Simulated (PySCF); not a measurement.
# NaBr: bond curves at several levels of theory

What are the lowest state that PBE0 finds, the bond length, vibrational wavenumber and bond energy of NaBr, and how much do these hang on the method?

Computed with PySCF 2.14.0. Level: Na pcseg-1, Br pcseg-1, no relativity.

**1. The job**

Settings of the job:

```json
{
 "atoms": "Na, Br",
 "charge": "0",
 "basis": "Na pcseg-1, Br pcseg-1",
 "Hamiltonian": "no relativity",
 "basis functions": "37",
 "electrons treated": "46",
 "masses in u": "22.9898, 78.9183",
 "levels": "PBE0, PBE, r²SCAN, B3LYP, revPBE, M06, LC-ωPBE, HF, MP2, SCS-MP2, CCSD, CCSD(T)",
 "grid": "80 radial by 434 angular points",
 "occupations": "held fixed by the projection of orbital angular momentum",
 "dissociation limit": "Na + Br, each in its ground configuration",
 "starting distance in angstrom": "2.690",
 "values of 2S to try": "0, 2"
}
```

The run is started by

```sh
$ OMP_NUM_THREADS=1 python dia.py task.json out
```

Further steps of the session: PBE0 along the bond; Excited determinants; PBE; r²SCAN; B3LYP; revPBE (GGA); M06; LC-ωPBE; RHF (mean field); MP2 and coupled cluster.

What does the calculation give? Wanted: for each run, Re; ωe; De; μ.

**Answer**, as computed:

Lowest PBE0 solution found, without spin–orbit coupling: ¹Σ⁺ (singlet), closed shell. The other levels ran on it alone.

```csv
level,Re (Å),ωe (cm⁻¹),De (eV),μ (D)
RHF,2.538,297.6,2.81,-9.67
RHF-MP2,2.542,295.0,3.58,n/a
RHF-SCS-MP2,2.543,294.6,3.50,n/a
RHF-CCSD,2.543,294.7,3.47,n/a
RHF-CCSD(T),2.543,294.3,3.48,n/a
PBE,2.518,295.0,3.63,-8.40
revPBE,2.539,287.7,3.53,-8.54
r²SCAN,2.513,301,3.82,-9.03
B3LYP,2.512,299.5,3.56,-8.60
PBE0,2.508,301,3.66,-8.88
M06,2.514,294.6,3.83,-9.15
LC-ωPBE,2.504,305,3.67,-9.28
measured,2.502038,302.1,n/a,n/a
```

De is counted to Na + Br in their ground configurations. A positive dipole means Na(−)Br(+).

Measured values: Huber and Herzberg, Constants of Diatomic Molecules, 1979.

Differences from the measured constants:

```csv
level,Re (mÅ),ωe (%)
RHF,+36,-1.5
RHF-MP2,+40,-2.3
RHF-SCS-MP2,+41,-2.5
RHF-CCSD,+40,-2.5
RHF-CCSD(T),+41,-2.6
PBE,+16,-2.3
revPBE,+37,-4.8
r²SCAN,+11,-0.5
B3LYP,+10,-0.9
PBE0,+6,-0.2
M06,+12,-2.5
LC-ωPBE,+2,+0.9
```

**Reading.** Against the measured constants, the bond length is nearest at LC-ωPBE (+2 mÅ) and farthest at RHF-SCS-MP2 and RHF-CCSD(T) (+41 mÅ); the wavenumber is nearest at PBE0 (-0.2 %) and farthest at revPBE (-4.8 %). In a basis this small the correlated methods are far from their limit, so the ranking is that of method and basis together. Among the levels with a De in the table, it runs from 2.81 eV (RHF) to 3.83 eV (M06).

Correlated steps freeze 10 core orbitals.

**Sources of the measured values.**

From Huber and Herzberg, Constants of Diatomic Molecules, 1979, for the gas: bond length Re 2.50204 Å; harmonic wavenumber ωe 302.1 cm⁻¹.
